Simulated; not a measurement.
# TlF (001): surface energy and levels, part 2 of 4

Aim: for TlF, find the bulk's equilibrium cell, then compute energy, relaxation and work function or band edges of the (001) face.

DFT PBE, scalar-relativistic, plane waves, PAW.

## (4) Changing settings: starting moments, spin_polarized true

File input.yaml:

```yaml
crystal:
  lattice:
    - [0.0, 2.844236359, 2.8453062562]
    - [2.8423668537, 0.0, 2.8453062562]
    - [2.8423668537, 2.844236359, 0.0]
  atoms:
    - { symbol: Tl, position: [0.0, 0.0, 0.0], spin: 3.0 }
    - { symbol: F, position: [0.5, 0.5, 0.5], spin: 3.0 }
basis:
  ecutwfc: 420
kpoints:
  mp_grid: { grid: [8, 8, 8] }
hamiltonian:
  xc: pbe
scf:
  occupations: { method: gaussian, width: 0.02 }
output:
  forces: true
  eigenvalues: true
  stress: true
magnetization:
  spin_polarized: true
```

Started as:

```
dft run input.yaml --threads 2 --pin off --max-ram 5632MiB --backend cpu --events-out ev --progress --plain --runs-dir out
```

Standard output:

```text
Warning: RAYON_NUM_THREADS=2 ignored (pool sized by the plan → 2); use --threads N
Engine: dft, aarch64-unknown-linux-gnu
Pseudopotentials: kind: paw
Pseudopotential: Tl, paw, valence charge 13, recommended cutoff 420 eV (normal), Tl.paw
Pseudopotential: F, paw, valence charge 7, recommended cutoff 420 eV (normal), F.paw
Functional definition: PBE
  parameter kappa = 0.804
  parameter beta = 0.06672455060314922
  exchange = pbe_x(kappa = kappa, mu = beta*pi^2/3)
  correlation = pbe_c(beta = beta)
Crystal: 2 atoms, lattice volume = 46.005 Å³
Basis set: ecut = 420 eV, 893 PW (Γ), exchange–correlation on 54×54×54 points (8 copies of the dense FFT grid, shifted against one another)
Bands: 17, of which v1, the nominal top of the filled ones, is band 10 counted from 1 (9 counted from 0)
Symmetry: 8 space group operations
Space group: Fmmm (ITA 69), of the structure as read, at distance tolerance 3.6e-5 Å
Magnetic group: BNS 69.521 (UNI 619), of the structure as read, at distance tolerance 3.6e-5 Å
k-points: 95 of 512
Non-local potential: Tl, projectors of the file, l = 0: 2, l = 1: 2, l = 2: 2, l = 3: 1
Non-local potential: F, projectors of the file, l = 0: 2, l = 1: 2, l = 2: 1
PAW form: soft (Blöchl's): semilocal exchange-correlation on the pseudo side does not see the compensation charge
PAW one-centre angular grid: Tl, 590 points (default); XC on 64 Gauss nodes
PAW one-centre angular grid: F, 110 points (default); XC on 64 Gauss nodes
Initial density: superposition of atomic densities (chi_scale 0.1, normalization cell, long waves kept (reshape's long-wave potential 0.01 eV rms))
Starting moments: Σ|m| = 6 μB on 2 of 2 sites
Initial wavefunctions: pseudopotential atomic-orbital guess
Functional: x = pbe(κ = 0.804, μ = 0.2195149727645171), c = pbe(β = 0.06672455060314922)
SCF iter   1: F=—  HF=-12254.885615 eV  |F-HF|=—  |Δ(HF+E_count)|=         —  Δρ=2.38e-1 (↑2.38e-1 ↓1.39e-1)  dr2=4.06e1  dr2_m=7.13e0  M=1.312 μB ∫|m|=1.482 μB  β_m=0.30  ethr=3.10e-3  ⟨swp⟩=6.5  Hψ=18578  notcnv=0
preconditioner: auto → none  [insulator: Δε(μ)=0.026 eV  Ē_g=18.794 eV  σ=0.020 eV  W_gap=0.63  n_scr=14 (ndim 8)  ℏωp=24.5 eV  f_vac=0.000  D(μ)=2.73/eV (n_scr^D=26)  ε∞_Penn≈2.7]
SCF iter   2: F=—  HF=-12252.611199 eV  |F-HF|=—  |Δ(HF+E_count)|=    2.27e0  Δρ=2.13e-1 (↑9.09e-2 ↓2.13e-1)  dr2=8.20e0  dr2_m=8.82e0  M=0.000 μB ∫|m|=0.387 μB  β_m=0.30  ethr=3.10e-3  ⟨swp⟩=4.0  Hψ=9938  notcnv=0  defer=469
SCF iter   3: F=—  HF=-12252.018131 eV  |F-HF|=—  |Δ(HF+E_count)|=   5.93e-1  Δρ=1.25e-1 (↑7.81e-2 ↓1.25e-1)  dr2=1.35e0  dr2_m=4.27e0  M=0.000 μB ∫|m|=0.366 μB  β_m=0.30  ethr=3.10e-3  ⟨swp⟩=2.3  Hψ=7580  notcnv=0  defer=462
SCF iter   4: F=—  HF=-12252.410272 eV  |F-HF|=—  |Δ(HF+E_count)|=   3.92e-1  Δρ=7.80e-2 (↑7.80e-2 ↓6.59e-2)  dr2=9.05e-2  dr2_m=2.16e0  M=0.000 μB ∫|m|=0.346 μB  β_m=0.30  ethr=3.10e-3  ⟨swp⟩=2.0  Hψ=7505  notcnv=0  defer=463
SCF iter   5: F=—  HF=-12252.772635 eV  |F-HF|=—  |Δ(HF+E_count)|=   3.62e-1  Δρ=5.97e-2 (↑4.71e-2 ↓5.97e-2)  dr2=1.04e-1  dr2_m=1.19e0  M=0.000 μB ∫|m|=0.249 μB  β_m=0.30  ethr=4.52e-4  ⟨swp⟩=2.0  Hψ=7307  notcnv=0  defer=462
SCF iter   6: F=—  HF=-12252.929717 eV  |F-HF|=—  |Δ(HF+E_count)|=   1.57e-1  Δρ=3.96e-2 (↑3.85e-2 ↓3.96e-2)  dr2=2.42e-3  dr2_m=6.42e-1  M=0.000 μB ∫|m|=0.201 μB  β_m=0.30  ethr=4.52e-4  ⟨swp⟩=2.0  Hψ=4820  notcnv=0  defer=462
SCF iter   7: F=—  HF=-12253.022991 eV  |F-HF|=—  |Δ(HF+E_count)|=   9.33e-2  Δρ=2.92e-2 (↑2.92e-2 ↓2.87e-2)  dr2=2.45e-4  dr2_m=3.54e-1  M=0.000 μB ∫|m|=0.159 μB  β_m=0.30  ethr=1.21e-5  ⟨swp⟩=2.2  Hψ=6376  notcnv=0  defer=462
Mixer restart at iter 7: flushing history
spin-set hold released at iteration 7 (site moments contracting): the magnetisation degrees of freedom join the quasi-Newton model from the next iteration; the mixer history was flushed
SCF iter   8: F=—  HF=-12253.072553 eV  |F-HF|=—  |Δ(HF+E_count)|=   4.96e-2  Δρ=2.19e-2 (↑2.14e-2 ↓2.19e-2)  dr2=6.94e-5  dr2_m=1.97e-1  M=0.000 μB ∫|m|=0.124 μB  β_m=0.65  ethr=1.22e-6  ⟨swp⟩=2.0  Hψ=5424  notcnv=0  defer=462
SCF iter   9: F=—  HF=-12253.136534 eV  |F-HF|=—  |Δ(HF+E_count)|=   6.40e-2  Δρ=4.23e-3 (↑4.23e-3 ↓1.95e-3)  dr2=1.20e-2  dr2_m=7.94e-4  M=0.000 μB ∫|m|=0.014 μB  β_m=0.53  ethr=3.47e-7  ⟨swp⟩=3.5  Hψ=7627  notcnv=0  defer=462
SCF iter  10: F=—  HF=-12253.133832 eV  |F-HF|=—  |Δ(HF+E_count)|=   2.70e-3  Δρ=1.50e-3 (↑8.75e-4 ↓1.50e-3)  dr2=2.68e-4  dr2_m=5.58e-4  M=0.000 μB ∫|m|=0.011 μB  β_m=0.67  ethr=3.47e-7  ⟨swp⟩=3.0  Hψ=7179  notcnv=0  defer=462
SCF iter  11: F=—  HF=-12253.134172 eV  |F-HF|=—  |Δ(HF+E_count)|=   3.40e-4  Δρ=4.57e-4 (↑3.84e-4 ↓4.57e-4)  dr2=3.48e-6  dr2_m=7.42e-5  M=0.000 μB ∫|m|=0.004 μB  β_m=0.83  ethr=3.47e-7  ⟨swp⟩=2.1  Hψ=4779  notcnv=0  defer=462
SCF iter  12: F=—  HF=-12253.134218 eV  |F-HF|=—  |Δ(HF+E_count)|=   4.57e-5  Δρ=2.57e-5 (↑2.57e-5 ↓2.52e-5)  dr2=1.64e-8  dr2_m=2.69e-7  M=0.000 μB ∫|m|=0.000 μB  β_m=0.88  ethr=1.74e-8  ⟨swp⟩=2.0  Hψ=4668  notcnv=0  defer=462
SCF iter  13: F=—  HF=-12253.134218 eV  |F-HF|=—  |Δ(HF+E_count)|=   2.17e-7  Δρ=2.84e-6 (↑2.38e-6 ↓2.84e-6)  dr2=9.96e-9  dr2_m=6.94e-10  M=0.000 μB ∫|m|=0.000 μB  β_m=0.75  ethr=8.22e-11  ⟨swp⟩=10.4  Hψ=16603  notcnv=0
SCF iter  14: F=—  HF=-12253.134218 eV  |F-HF|=—  |Δ(HF+E_count)|=   7.22e-9  Δρ=5.25e-7 (↑5.25e-7 ↓5.22e-7)  dr2=4.80e-11  dr2_m=1.00e-10  M=0.000 μB ∫|m|=0.000 μB  β_m=0.80  ethr=4.98e-11  ⟨swp⟩=3.0  Hψ=7585  notcnv=0
SCF iter  15: F=-12253.134218 eV  HF=-12253.134218 eV  |F-HF|=5.46e-12  |Δ(HF+E_count)|=  2.64e-10  Δρ=7.09e-8 (↑7.09e-8 ↓5.34e-8)  dr2=2.13e-13  dr2_m=1.59e-12  M=0.000 μB ∫|m|=0.000 μB  ethr=1.00e-12  ⟨swp⟩=2.0  Hψ=5945  notcnv=0
SCF 1 converged in 15 iterations: F = -12253.134218 eV  dr2 = 2.13e-13
WARN: the starting moments were not kept: the SCF closed with an absolute magnetisation of 9.1e-7 μB, where they sum to 6 μB in size (2 sites). That is at most 0.1 of that sum. Measured as dr2_m measures the in/out step, that magnetisation stands 1.7e-13 eV from none, at or under the dr2_threshold of 1.0e-7 eV: it is no larger than a step whose dr2_m would equal this threshold. The system may hold no moment; this SCF shows only that its start led to no more than that. To try another start: raise the starting moments (crystal.atoms[].spin, magnetization.per_species, magnetization.initial_magnetization, or on a non-collinear deck that types none of these the spinor_matrix: blocks that start its atoms; where the total moment is fixed, keep their sum and leave initial_magnetization as it is; typed ones take the place of any that the run laid by itself, positive ones on a crystal's lanthanoids without a Hubbard term where scf.initial_density.shell_occupations: [] is typed) or, if the notice of its spin-set hold's release reads "site moments contracting" or "site moments show no strong build", lengthen the hold (scf.mixing.spin_hold: { on: { confirm: 4 } }). Each may lead to a state that holds a moment. A second SCF, from the converged charge density, with the starting moments and any scf.initial_density.shell_occupations laid on it anew, would have followed, and was not run: the deck does not ask for one (magnetization.retry_lost_moments is false, the default). To let it run, set magnetization.retry_lost_moments: true and run the deck again, where that key's refused combinations let it; where memory then withholds it, that run's warning says so.
SCF converged after 15 iterations
Magnetization: 0.0000 μB (10.0000 up, 10.0000 down)
Absolute magnetization: 0.0000 μB (∫|ρ↑−ρ↓|, with the PAW one-centre terms)
Spin contamination: 0.0000 ħ² per cell (⟨S²⟩ above its minimum at these occupations)
Per-site moments (μB) at R_I (Å): [(-1.2326417966515472e-7, 1.1724763271512502), (-2.2539632053929244e-7, 1.1724763271512502)]
Free energy (F): -12253.134218 eV
Harris-Foulkes:  -12253.134218 eV  (|F-HF|=5.46e-12)
Internal energy: -12253.134218 eV  (E = F + TS)
E sigma→0 (E₀):  -12253.134218 eV
Fermi energy:    5.811299 eV
--- Per-component energies (eV) ---
  E_band       = -59.991397
  E_kinetic    = 536.991930
  E_local      = -1575.314118  (includes V_loc(G=0)·N_el)
  E_nonlocal   = 391.338992
  E_hartree    = 583.042984
  E_xc         = -311.077392
  E_vxc        = -244.570657  (∫ρ·V_xc dr)
  E_paw        = -10361.897997  (= ΣΔE_a)
  E_vpaw       = -334.525580  (= ΣTr[D̂ρ^β])
  E_aug_tail   = 0.002089  (compensation charges beyond the density's cutoff)
  E_ewald      = -1516.220705
  E_smearing   = -0.000000  (= −TS)
  E_closure    = 0.000000  (closes the sum)
  Σ components = -12253.134218   (vs F -12253.134218, Δ=0.00e0)
--- Forces (eV/Å), atoms counted from 1 ---
  atom   1  Tl     0.00000000     0.00000000     0.00000000
  atom   2  F      0.00000000    -0.00000000     0.00000000
  max |Σ_I F_I| component: 3.79e-29 eV/Å
--- Stress (GPa, compression-positive) ---
        0.018000      -0.000000       0.000000
       -0.000000      -0.000621       0.000000
        0.000000       0.000000      -0.011104
  P = ⅓ Tr σ = 0.0021 GPa (0.021 kbar)
--- Band table (eV; the first three rows and the last of 190) ---
  k-point 0 ↑: bands = ["-15.9518", "-4.6850", "-4.6850", "-4.6849", "-4.5806", "-4.5794", "0.0435", "2.5239", "2.5255", "2.5265", "14.1634", "14.1680", "14.1760", "17.0500", "17.8023", "17.8030", "17.8043"]
  k-point 1 ↑: bands = ["-15.9437", "-4.6866", "-4.6749", "-4.6748", "-4.5880", "-4.5870", "0.0093", "2.5533", "2.5545", "2.7444", "12.4630", "13.7324", "13.7405", "16.3070", "18.2122", "18.2130", "18.9884"]
  k-point 2 ↑: bands = ["-15.9240", "-4.6942", "-4.6713", "-4.6709", "-4.5841", "-4.5839", "-0.0297", "2.6251", "2.6256", "3.3235", "9.9800", "12.9192", "12.9283", "15.9344", "18.9723", "18.9744", "19.9727"]
  k-point 94 ↓: bands = ["-15.8990", "-4.7676", "-4.5731", "-4.5235", "-4.5228", "-4.5144", "1.5533", "2.2161", "2.2187", "2.2311", "8.7315", "11.6704", "11.6738", "13.7150", "17.7589", "23.6400", "24.7207"]
```

It took 5.6 s on 2 threads of Arm Neoverse V2, shared host; peak memory 0.38 GiB.

```
    run     ending  energy change  pressure (GPa)  gap (eV)  force (eV/Å)  cycles   time
 step 3  converged              0             0.0      2.25          0.00       -   17 s
variant  converged   0.0 meV/atom             0.0      2.25          0.00      15  5.6 s
```

With the changed spin polarisation the energy stays within 0.5 meV/atom: no moment survives, so both runs end on the same non-magnetic state.

## (5) The bulk's band edges

File input.yaml:

```yaml
crystal:
  lattice:
    - [0.0, 2.844236359, 2.8453062562]
    - [2.8423668537, 0.0, 2.8453062562]
    - [2.8423668537, 2.844236359, 0.0]
  atoms:
    - { symbol: Tl, position: [0.0, 0.0, 0.0] }
    - { symbol: F, position: [0.5, 0.5, 0.5] }
basis:
  ecutwfc: 420
kpoints:
  mp_grid: { grid: [8, 8, 8] }
  band_path: { path: [VBM, CBM], npoints: 2 }
hamiltonian:
  xc: pbe
scf:
  occupations: { method: gaussian, width: 0.02 }
output:
  forces: true
  stress: true
  eigenvalues: true
```

Started as:

```
dft run input.yaml --threads 2 --pin off --max-ram 5632MiB --backend cpu --events-out ev --progress --plain --runs-dir out
```

Standard output, cut to the lines that bear on the results:

```text
Warning: RAYON_NUM_THREADS=2 ignored (pool sized by the plan → 2); use --threads N
[...]
[... 4 set-up lines as earlier in the session ...]
[...]
Crystal: 2 atoms, lattice volume = 46.005 Å³
[...]
  atom   1  Tl     0.00000000     0.00000000     0.00000000
  atom   2  F      0.00000000    -0.00000000    -0.00000000
[...]
--- Stress (GPa, compression-positive) ---
        0.017913      -0.000000       0.000000
       -0.000000      -0.000710       0.000000
        0.000000       0.000000      -0.011184
  P = ⅓ Tr σ = 0.0020 GPa (0.020 kbar)
--- Band table (eV; the first three rows and the last of 95) ---
  k-point 0: bands = ["-15.9519", "-4.6849", "-4.6849", "-4.6848", "-4.5805", "-4.5794", "0.0435", "2.5238", "2.5255", "2.5265", "14.1634", "14.1680", "14.1760", "17.0500"]
[...]
```

It took 2.7 s on 2 threads of Arm Neoverse V2, shared host; peak memory 0.33 GiB.

This run fixes the bulk's energy and where its band edges lie against its mean electrostatic potential. Its energy with the smearing taken to zero: -6126.5671 eV/atom.

## (6) Cutting the (001) slab

Planes are indexed in the bulk's conventional cell (Fmmm (No. 69)), a = 5.685 Å, b = 5.688 Å, c = 5.691 Å, α = 90.00°, β = 90.00°, γ = 90.00°.

The slab is a (001) slab, 8.5 Å thick as cut, with 15 Å of vacuum; its outer planes are TlF (top) and TlF (bottom).

The slab as cut. Its planes from the bottom up:

```
plane  atoms per cell  height over the lowest (Å)
    1             TlF                        0.00
    2             TlF                        2.85
    3             TlF                        5.69
    4             TlF                        8.54
```

[end of part 2 of 4]
